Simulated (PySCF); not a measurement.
# ClH₃HfO₃: electronic structure in real space, part 3 of 3

For ClH₃HfO₃, the scripts below analyse its density (charges, bond critical points, surface potential), see where an electron leaves and enters and measure its response to a uniform field.

PySCF 2.14.0; Gaussian basis, gas phase. The steps go on from the part before.

### Step 5. Response to an electric field (PBE/def2-tzvp)

input.py

```python
import numpy as np
from pyscf import gto, scf, dft
from pyscf.scf import atom_ks, atom_hf
from scipy.linalg import block_diag

def solve(mol, dm0=None, hcore=None):
    mf = (dft.UKS if mol.spin else dft.RKS)(mol, xc='pbe')
    mf.grids.level = 3
    mf = mf.density_fit(auxbasis='def2-universal-jkfit')
    mf.conv_tol, mf.max_cycle = 1e-8, 80
    if hcore is not None:
        mf.get_hcore = lambda *args: hcore
    mf.kernel(dm0)
    if not mf.converged:
        mf = mf.newton().run(mf.mo_coeff, mf.mo_occ, max_cycle=30)
    assert mf.converged, 'SCF not converged'
    return mf

mol = gto.M(atom='''
O     -0.93400    -0.56531    -1.57570
Hf    -0.11644     0.00013     0.00016
O     -0.93633     1.64621     0.29761
O     -0.93663    -1.08188     1.27618
Cl     2.12623     0.00000     0.00046
H     -1.76699    -0.14324    -1.81198
H     -1.76991     1.63881     0.78024
H     -1.76940    -1.49714     1.02743
''', basis='def2-tzvp', ecp={'Hf': 'def2-tzvp'}, charge=0, spin=0, verbose=4)
field = np.array([0.004, 0.0, 0.0])  # atomic units
mol.set_common_orig(mol.atom_charges() @ mol.atom_coords() / mol.atom_charges().sum())
mf = solve(mol)
out = dict(dm0=mf.make_rdm1(), d0=mf.dip_moment(unit='AU'), e0=mf.e_tot)
for name, sign in (('p', 1), ('m', -1)):
    h = mf.get_hcore() + sign * np.einsum('x,xij->ij', field, mol.intor('int1e_r'))
    mi = solve(mol, mf.make_rdm1(), h)
    out.update({'dm' + name: mi.make_rdm1(), 'd' + name: mi.dip_moment(unit='AU'), 'e' + name: mi.e_tot})
# spherically averaged free atoms, for the promolecule
atom_ks.AtomSphAverageRKS.init_guess_by_vsap = lambda self, mol=None: self.init_guess_by_minao(mol)  # core potentials
atm = atom_ks.get_atm_nrks(mol, xc='pbe')
pro = block_diag(*[(atm[a[0]][2] * atm[a[0]][3]) @ atm[a[0]][2].T for a in mol._atom])
np.savez('result.npz', pro=pro, **out)
```

Run with:

```sh
> OMP_NUM_THREADS=1 python input.py
```

What it wrote:

```text
[ENV] PYSCF_TMPDIR <dir>
[ENV] PYSCF_MAX_MEMORY 2200
[INPUT] verbose = 4
[INPUT] num. atoms = 8
[INPUT] num. electrons = 56
[INPUT] charge = 0
[INPUT] spin (= nelec alpha-beta = 2S) = 0
[INPUT] symmetry False subgroup None
[INPUT] Mole.unit = angstrom
[INPUT] Symbol           X                Y                Z      unit          X                Y                Z       unit  Magmom
[INPUT]  1 O     -0.934000000000  -0.565310000000  -1.575700000000 AA   -1.765004200344  -1.068281075478  -2.977641454477 Bohr   0.0
[INPUT]  2 Hf    -0.116440000000   0.000130000000   0.000160000000 AA   -0.220039709944   0.000245664396   0.000302356180 Bohr   0.0
[INPUT]  3 O     -0.936330000000   1.646210000000   0.297610000000 AA   -1.769407262214   3.110886043520   0.562401391932 Bohr   0.0
[INPUT]  4 O     -0.936630000000  -1.081880000000   1.276180000000 AA   -1.769974180051  -2.044456899644   2.411630685647 Bohr   0.0
[INPUT]  5 Cl     2.126230000000   0.000000000000   0.000460000000 AA    4.017992377834   0.000000000000   0.000869274017 Bohr   0.0
[INPUT]  6 H     -1.766990000000  -0.143240000000  -1.811980000000 AA   -3.339127164845  -0.270684370083  -3.424145943189 Bohr   0.0
[INPUT]  7 H     -1.769910000000   1.638810000000   0.780240000000 AA   -3.344645165129   3.096902070198   1.474439911431 Bohr   0.0
[INPUT]  8 H     -1.769400000000  -1.497140000000   1.027430000000 AA   -3.343681404805  -2.829184570131   1.941561312162 Bohr   0.0

nuclear repulsion = 262.804402372982
number of shells = 72
number of NR pGTOs = 287
number of NR cGTOs = 188
basis = def2-tzvp
ecp = {'Hf': 'def2-tzvp'}

******** <class 'pyscf.df.df_jk.DFRKS'> ********
method = DFRKS
initial guess = minao
damping factor = 0
level_shift factor = 0
DIIS = <class 'pyscf.scf.diis.CDIIS'>
diis_start_cycle = 1
diis_space = 8
diis_damp = 0
SCF conv_tol = 1e-08
SCF conv_tol_grad = None
SCF max_cycles = 80
direct_scf = False
XC library pyscf.dft.libxc version 7.0.0
    S. Lehtola, C. Steigemann, M. J.T. Oliveira, and M. A.L. Marques.,  SoftwareX 7, 1–5 (2018)
XC functionals = pbe
    J. P. Perdew, K. Burke, and M. Ernzerhof.,  Phys. Rev. Lett. 77, 3865 (1996)
    J. P. Perdew, K. Burke, and M. Ernzerhof.,  Phys. Rev. Lett. 78, 1396 (1997)
    J. P. Perdew, K. Burke, and M. Ernzerhof.,  Phys. Rev. Lett. 77, 3865 (1996)
    J. P. Perdew, K. Burke, and M. Ernzerhof.,  Phys. Rev. Lett. 78, 1396 (1997)
radial grids:
    Treutler-Ahlrichs [JCP 102, 346 (1995); DOI:10.1063/1.469408] (M4) radial grids

becke partition: Becke, JCP 88, 2547 (1988); DOI:10.1063/1.454033
pruning grids: <function nwchem_prune at 0x748911f9b600>
grids dens level: 3
symmetrized grids: False
atomic radii adjust function: <function treutler_atomic_radii_adjust at 0x748911f9bba0>
small_rho_cutoff = 0
Set gradient conv threshold to 0.0001
Initial guess from minao.
tot grids = 114344
init E= -715.910520848155
  HOMO = -0.47718122157938  LUMO = -0.273251351824541  gap/eV = 5.54921
cycle= 1 E= -735.170688367068  delta_E= -19.3  |g|= 1.58  |ddm|= 8.95
  HOMO = -0.0275651280993989  LUMO = 0.0106677272829718  gap/eV = 1.04037
cycle= 2 E= -733.464474728049  delta_E= 1.71  |g|= 3.27  |ddm|= 3.71
  HOMO = -0.256063538917287  LUMO = -0.0499983350078139  gap/eV = 5.60732
cycle= 3 E= -735.616492767521  delta_E= -2.15  |g|= 0.453  |ddm|= 2.94
  HOMO = -0.288389724271483  LUMO = -0.0590391777533878  gap/eV = 6.24095
cycle= 4 E= -735.651160743295  delta_E= -0.0347  |g|= 0.226  |ddm|= 0.474
  HOMO = -0.282417518126917  LUMO = -0.0508860633187343  gap/eV = 6.30029
cycle= 5 E= -735.663025451452  delta_E= -0.0119  |g|= 0.0672  |ddm|=  0.2
  HOMO = -0.277808357039896  LUMO = -0.0515865412084541  gap/eV = 6.15581
cycle= 6 E= -735.664179773852  delta_E= -0.00115  |g|= 0.00831  |ddm|= 0.0593
  HOMO = -0.278572449683118  LUMO = -0.0515956713256713  gap/eV = 6.17635
cycle= 7 E= -735.664190310429  delta_E= -1.05e-05  |g|= 0.00284  |ddm|= 0.00611
  HOMO = -0.278534504032799  LUMO = -0.0516706875789  gap/eV = 6.17328
cycle= 8 E= -735.664191821851  delta_E= -1.51e-06  |g|= 0.000656  |ddm|= 0.00188
  HOMO = -0.278573935366541  LUMO = -0.0516750648022104  gap/eV = 6.17423
cycle= 9 E= -735.664191878926  delta_E= -5.71e-08  |g|= 0.000423  |ddm|= 0.000532
  HOMO = -0.278574582574937  LUMO = -0.0516734357239393  gap/eV = 6.17429
cycle= 10 E= -735.664191909889  delta_E= -3.1e-08  |g|= 9.49e-05  |ddm|= 0.000252
  HOMO = -0.278573365845894  LUMO = -0.0516716341157529  gap/eV = 6.17431
cycle= 11 E= -735.664191911553  delta_E= -1.66e-09  |g|= 2.03e-05  |ddm|= 6.68e-05
  HOMO = -0.27857140551426  LUMO = -0.0516726414854246  gap/eV = 6.17423
Extra cycle  E= -735.664191911501  delta_E= 5.28e-11  |g|= 2.52e-05  |ddm|= 3.16e-05
converged SCF energy = -735.664191911501
Dipole moment(X, Y, Z, A.U.): -1.61402,  0.00092, -0.00044

******** <class 'pyscf.df.df_jk.DFRKS'> ********
method = DFRKS
initial guess = minao
damping factor = 0
level_shift factor = 0
DIIS = <class 'pyscf.scf.diis.CDIIS'>
diis_start_cycle = 1
diis_space = 8
diis_damp = 0
SCF conv_tol = 1e-08
SCF conv_tol_grad = None
SCF max_cycles = 80
direct_scf = False
XC library pyscf.dft.libxc version 7.0.0
    S. Lehtola, C. Steigemann, M. J.T. Oliveira, and M. A.L. Marques.,  SoftwareX 7, 1–5 (2018)
XC functionals = pbe
    J. P. Perdew, K. Burke, and M. Ernzerhof.,  Phys. Rev. Lett. 77, 3865 (1996)
    J. P. Perdew, K. Burke, and M. Ernzerhof.,  Phys. Rev. Lett. 78, 1396 (1997)
    J. P. Perdew, K. Burke, and M. Ernzerhof.,  Phys. Rev. Lett. 77, 3865 (1996)
    J. P. Perdew, K. Burke, and M. Ernzerhof.,  Phys. Rev. Lett. 78, 1396 (1997)
radial grids:
    Treutler-Ahlrichs [JCP 102, 346 (1995); DOI:10.1063/1.469408] (M4) radial grids

becke partition: Becke, JCP 88, 2547 (1988); DOI:10.1063/1.454033
pruning grids: <function nwchem_prune at 0x748911f9b600>
grids dens level: 3
symmetrized grids: False
atomic radii adjust function: <function treutler_atomic_radii_adjust at 0x748911f9bba0>
small_rho_cutoff = 0
Overwritten attributes  get_hcore  of <class 'pyscf.df.df_jk.DFRKS'>
Set gradient conv threshold to 0.0001
tot grids = 114344
init E= -735.657735821415
  HOMO = -0.268085742677836  LUMO = -0.0616972822298111  gap/eV = 5.61612
cycle= 1 E= -735.657818293859  delta_E= -8.25e-05  |g|= 0.0374  |ddm|= 0.113
  HOMO = -0.279338187466794  LUMO = -0.0572030060124668  gap/eV = 6.04461
cycle= 2 E= -735.657217390619  delta_E= 0.000601  |g|= 0.0628  |ddm|= 0.0862
  HOMO = -0.27359604193077  LUMO = -0.0592267408003476  gap/eV = 5.83329
cycle= 3 E= -735.65825995168  delta_E= -0.00104  |g|= 0.0122  |ddm|= 0.0507
  HOMO = -0.273061002599758  LUMO = -0.05932560066357  gap/eV = 5.81604
cycle= 4 E= -735.65828539475  delta_E= -2.54e-05  |g|= 0.00357  |ddm|= 0.00877
  HOMO = -0.273141042319761  LUMO = -0.0593871421762026  gap/eV = 5.81654
cycle= 5 E= -735.658287558337  delta_E= -2.16e-06  |g|= 0.000868  |ddm|= 0.00239
  HOMO = -0.273114985269052  LUMO = -0.0594293059384753  gap/eV = 5.81468
cycle= 6 E= -735.658287776107  delta_E= -2.18e-07  |g|= 0.000187  |ddm|= 0.000871
  HOMO = -0.273089199914929  LUMO = -0.0594272922780338  gap/eV = 5.81404
cycle= 7 E= -735.658287784712  delta_E= -8.6e-09  |g|= 3.12e-05  |ddm|= 0.00017
  HOMO = -0.273097078097167  LUMO = -0.0594274743635422  gap/eV = 5.81425
Extra cycle  E= -735.658287784496  delta_E= 2.15e-10  |g|= 4.55e-05  |ddm|= 5.51e-05
converged SCF energy = -735.658287784496
Dipole moment(X, Y, Z, A.U.): -1.33757,  0.00093, -0.00042

******** <class 'pyscf.df.df_jk.DFRKS'> ********
method = DFRKS
initial guess = minao
damping factor = 0
level_shift factor = 0
DIIS = <class 'pyscf.scf.diis.CDIIS'>
diis_start_cycle = 1
diis_space = 8
diis_damp = 0
SCF conv_tol = 1e-08
SCF conv_tol_grad = None
SCF max_cycles = 80
...
Spherically averaged atomic KS for {'H', 'Hf', 'O', 'Cl'}

******** <class 'pyscf.scf.atom_ks.AtomSphAverageRKS'> ********
method = AtomSphAverageRKS
initial guess = vsap
damping factor = 0
level_shift factor = 0
diis_start_cycle = 1
diis_space = 12
SCF conv_tol = 1e-09
SCF conv_tol_grad = None
SCF max_cycles = 50
direct_scf = True
direct_scf_tol = 1e-13
XC library pyscf.dft.libxc version 7.0.0
    S. Lehtola, C. Steigemann, M. J.T. Oliveira, and M. A.L. Marques.,  SoftwareX 7, 1–5 (2018)
XC functionals = pbe
    J. P. Perdew, K. Burke, and M. Ernzerhof.,  Phys. Rev. Lett. 77, 3865 (1996)
    J. P. Perdew, K. Burke, and M. Ernzerhof.,  Phys. Rev. Lett. 78, 1396 (1997)
    J. P. Perdew, K. Burke, and M. Ernzerhof.,  Phys. Rev. Lett. 77, 3865 (1996)
    J. P. Perdew, K. Burke, and M. Ernzerhof.,  Phys. Rev. Lett. 78, 1396 (1997)
radial grids:
    Treutler-Ahlrichs [JCP 102, 346 (1995); DOI:10.1063/1.469408] (M4) radial grids

becke partition: Becke, JCP 88, 2547 (1988); DOI:10.1063/1.454033
pruning grids: <function nwchem_prune at 0x748911f9b600>
grids dens level: 3
symmetrized grids: False
atomic radii adjust function: <function treutler_atomic_radii_adjust at 0x748911f9bba0>
User specified grid scheme (100, 434)
small_rho_cutoff = 0
Set gradient conv threshold to 3.16228e-05
tot grids = 24752
init E= 187.867278458459
cycle= 1 E= 187.864380400077  delta_E= -0.0029  |g|=    0  |ddm|= 0.0566
cycle= 2 E= 187.86438187701  delta_E= 1.48e-06  |g|=    0  |ddm|= 0.00759
cycle= 3 E= 187.864368985395  delta_E= -1.29e-05  |g|=    0  |ddm|= 0.00409
cycle= 4 E= 187.864368984059  delta_E= -1.34e-09  |g|=    0  |ddm|= 3.8e-05
cycle= 5 E= 187.864368983898  delta_E= -1.6e-10  |g|=    0  |ddm|= 1.46e-05
Extra cycle  E= 187.864368983897  delta_E= -1.34e-12  |g|=    0  |ddm|= 3e-06
Atomic HF for atom  O  converged. SCF energy = 187.864368983897

******** <class 'pyscf.scf.atom_ks.AtomSphAverageRKS'> ********
method = AtomSphAverageRKS
initial guess = vsap
damping factor = 0
level_shift factor = 0
diis_start_cycle = 1
diis_space = 12
SCF conv_tol = 1e-09
SCF conv_tol_grad = None
SCF max_cycles = 50
direct_scf = True
direct_scf_tol = 1e-13
XC library pyscf.dft.libxc version 7.0.0
    S. Lehtola, C. Steigemann, M. J.T. Oliveira, and M. A.L. Marques.,  SoftwareX 7, 1–5 (2018)
XC functionals = pbe
    J. P. Perdew, K. Burke, and M. Ernzerhof.,  Phys. Rev. Lett. 77, 3865 (1996)
    J. P. Perdew, K. Burke, and M. Ernzerhof.,  Phys. Rev. Lett. 78, 1396 (1997)
    J. P. Perdew, K. Burke, and M. Ernzerhof.,  Phys. Rev. Lett. 77, 3865 (1996)
    J. P. Perdew, K. Burke, and M. Ernzerhof.,  Phys. Rev. Lett. 78, 1396 (1997)
radial grids:
    Treutler-Ahlrichs [JCP 102, 346 (1995); DOI:10.1063/1.469408] (M4) radial grids

becke partition: Becke, JCP 88, 2547 (1988); DOI:10.1063/1.454033
pruning grids: <function nwchem_prune at 0x748911f9b600>
grids dens level: 3
symmetrized grids: False
atomic radii adjust function: <function treutler_atomic_radii_adjust at 0x748911f9bba0>
User specified grid scheme (100, 434)
small_rho_cutoff = 0
Set gradient conv threshold to 3.16228e-05
tot grids = 23792
init E= 231.953648452438
cycle= 1 E= 215.021252843875  delta_E= -16.9  |g|=    0  |ddm|=    4
cycle= 2 E= 215.01974799235  delta_E= -0.0015  |g|=    0  |ddm|= 2.46
cycle= 3 E= 214.967606830456  delta_E= -0.0521  |g|=    0  |ddm|= 0.935
cycle= 4 E= 214.967598922257  delta_E= -7.91e-06  |g|=    0  |ddm|= 0.0798
cycle= 5 E= 214.967533219667  delta_E= -6.57e-05  |g|=    0  |ddm|= 0.036
cycle= 6 E= 214.967533209364  delta_E= -1.03e-08  |g|=    0  |ddm|= 0.00204
cycle= 7 E= 214.967533139437  delta_E= -6.99e-08  |g|=    0  |ddm|= 0.00115
cycle= 8 E= 214.967533139415  delta_E= -2.16e-11  |g|=    0  |ddm|= 0.000117
Extra cycle  E= 214.967533139403  delta_E= -1.24e-11  |g|=    0  |ddm|= 9.57e-05
Atomic HF for atom  Hf  converged. SCF energy = 214.967533139403

******** <class 'pyscf.scf.atom_ks.AtomSphAverageRKS'> ********
method = AtomSphAverageRKS
initial guess = vsap
damping factor = 0
level_shift factor = 0
diis_start_cycle = 1
diis_space = 12
SCF conv_tol = 1e-09
SCF conv_tol_grad = None
SCF max_cycles = 50
direct_scf = True
direct_scf_tol = 1e-13
XC library pyscf.dft.libxc version 7.0.0
    S. Lehtola, C. Steigemann, M. J.T. Oliveira, and M. A.L. Marques.,  SoftwareX 7, 1–5 (2018)
XC functionals = pbe
    J. P. Perdew, K. Burke, and M. Ernzerhof.,  Phys. Rev. Lett. 77, 3865 (1996)
    J. P. Perdew, K. Burke, and M. Ernzerhof.,  Phys. Rev. Lett. 78, 1396 (1997)
    J. P. Perdew, K. Burke, and M. Ernzerhof.,  Phys. Rev. Lett. 77, 3865 (1996)
    J. P. Perdew, K. Burke, and M. Ernzerhof.,  Phys. Rev. Lett. 78, 1396 (1997)
radial grids:
    Treutler-Ahlrichs [JCP 102, 346 (1995); DOI:10.1063/1.469408] (M4) radial grids

becke partition: Becke, JCP 88, 2547 (1988); DOI:10.1063/1.454033
pruning grids: <function nwchem_prune at 0x748911f9b600>
grids dens level: 3
symmetrized grids: False
atomic radii adjust function: <function treutler_atomic_radii_adjust at 0x748911f9bba0>
User specified grid scheme (100, 434)
small_rho_cutoff = 0
Set gradient conv threshold to 3.16228e-05
tot grids = 23744
init E= -197.116239122312
cycle= 1 E= -197.141834167301  delta_E= -0.0256  |g|=    0  |ddm|= 0.208
cycle= 2 E= -197.142098828  delta_E= -0.000265  |g|=    0  |ddm|= 0.0772
cycle= 3 E= -197.142228283795  delta_E= -0.000129  |g|=    0  |ddm|= 0.0464
cycle= 4 E= -197.142258713996  delta_E= -3.04e-05  |g|=    0  |ddm|= 0.0232
cycle= 5 E= -197.142270055759  delta_E= -1.13e-05  |g|=    0  |ddm|= 0.0115
cycle= 6 E= -197.142271038406  delta_E= -9.83e-07  |g|=    0  |ddm|= 0.00575
cycle= 7 E= -197.142272210771  delta_E= -1.17e-06  |g|=    0  |ddm|= 0.00289
cycle= 8 E= -197.142272219247  delta_E= -8.48e-09  |g|=    0  |ddm|= 0.000804
cycle= 9 E= -197.142272247013  delta_E= -2.78e-08  |g|=    0  |ddm|= 0.000402
cycle= 10 E= -197.142272247046  delta_E= -3.31e-11  |g|=    0  |ddm|= 4.97e-05
Extra cycle  E= -197.142272247071  delta_E= -2.51e-11  |g|=    0  |ddm|= 4.36e-05
Atomic HF for atom  Cl  converged. SCF energy = -197.142272247071

******** <class 'pyscf.scf.atom_ks.AtomSphAverageRKS'> ********
method = AtomSphAverageRKS
initial guess = vsap
damping factor = 0
level_shift factor = 0
diis_start_cycle = 1
diis_space = 12
SCF conv_tol = 1e-09
SCF conv_tol_grad = None
SCF max_cycles = 50
direct_scf = True
direct_scf_tol = 1e-13
XC library pyscf.dft.libxc version 7.0.0
    S. Lehtola, C. Steigemann, M. J.T. Oliveira, and M. A.L. Marques.,  SoftwareX 7, 1–5 (2018)
XC functionals = pbe
    J. P. Perdew, K. Burke, and M. Ernzerhof.,  Phys. Rev. Lett. 77, 3865 (1996)
    J. P. Perdew, K. Burke, and M. Ernzerhof.,  Phys. Rev. Lett. 78, 1396 (1997)
    J. P. Perdew, K. Burke, and M. Ernzerhof.,  Phys. Rev. Lett. 77, 3865 (1996)
    J. P. Perdew, K. Burke, and M. Ernzerhof.,  Phys. Rev. Lett. 78, 1396 (1997)
radial grids:
    Treutler-Ahlrichs [JCP 102, 346 (1995); DOI:10.1063/1.469408] (M4) radial grids

becke partition: Becke, JCP 88, 2547 (1988); DOI:10.1063/1.454033
pruning grids: <function nwchem_prune at 0x748911f9b600>
grids dens level: 3
symmetrized grids: False
atomic radii adjust function: <function treutler_atomic_radii_adjust at 0x748911f9bba0>
User specified grid scheme (100, 434)
small_rho_cutoff = 0
Set gradient conv threshold to 3.16228e-05
tot grids = 26240
init E= 262.35895194381
cycle= 1 E= 262.346558752976  delta_E= -0.0124  |g|=    0  |ddm|= 0.233
cycle= 2 E= 262.346061749093  delta_E= -0.000497  |g|=    0  |ddm|= 0.0629
cycle= 3 E= 262.346044613493  delta_E= -1.71e-05  |g|=    0  |ddm|= 0.0111
cycle= 4 E= 262.346043993873  delta_E= -6.2e-07  |g|=    0  |ddm|= 0.00214
cycle= 5 E= 262.346043971649  delta_E= -2.22e-08  |g|=    0  |ddm|= 0.000404
cycle= 6 E= 262.346043970851  delta_E= -7.98e-10  |g|=    0  |ddm|= 7.67e-05
Extra cycle  E= 262.346043970822  delta_E= -2.86e-11  |g|=    0  |ddm|= 1.45e-05
Atomic HF for atom  H  converged. SCF energy = 262.346043970822
```

Wall time 85 s (1 thread of Intel Xeon Platinum 8259CL at 2.50GHz (Skylake/Cascade Lake), shared host); peak memory 0.65 GiB.

### Step 6. What the saved matrices give

Change of the density in a field of 0.21 V/Å.

The induced dipole is 0.70 D (along the field); α along this axis, from the fields in both directions, is 69 bohr³ (10.2 Å³).

Electrons gather most on H6, H7 and H8 alike (Hirshfeld charge changes by −0.006 e) and leave Cl5 most (+0.023 e); 0.057 electrons are displaced in all.

### Step 7. Results

What follows sums up all 3 parts.

```
                                      quantity            value
                 dipole moment (PBE/def2-tzvp)           4.10 D
                    HOMO, LUMO (PBE/def2-tzvp)  -7.58, -1.41 eV
polarisability along the field (PBE/def2-tzvp)       68.8 bohr³
```

**Reading.** At PBE/def2-tzvp: The highest Hirshfeld charge is on Hf2 (+0.71 e), the lowest on O1, O3 and O4 (−0.33 e). The geometry was not optimised at these levels.
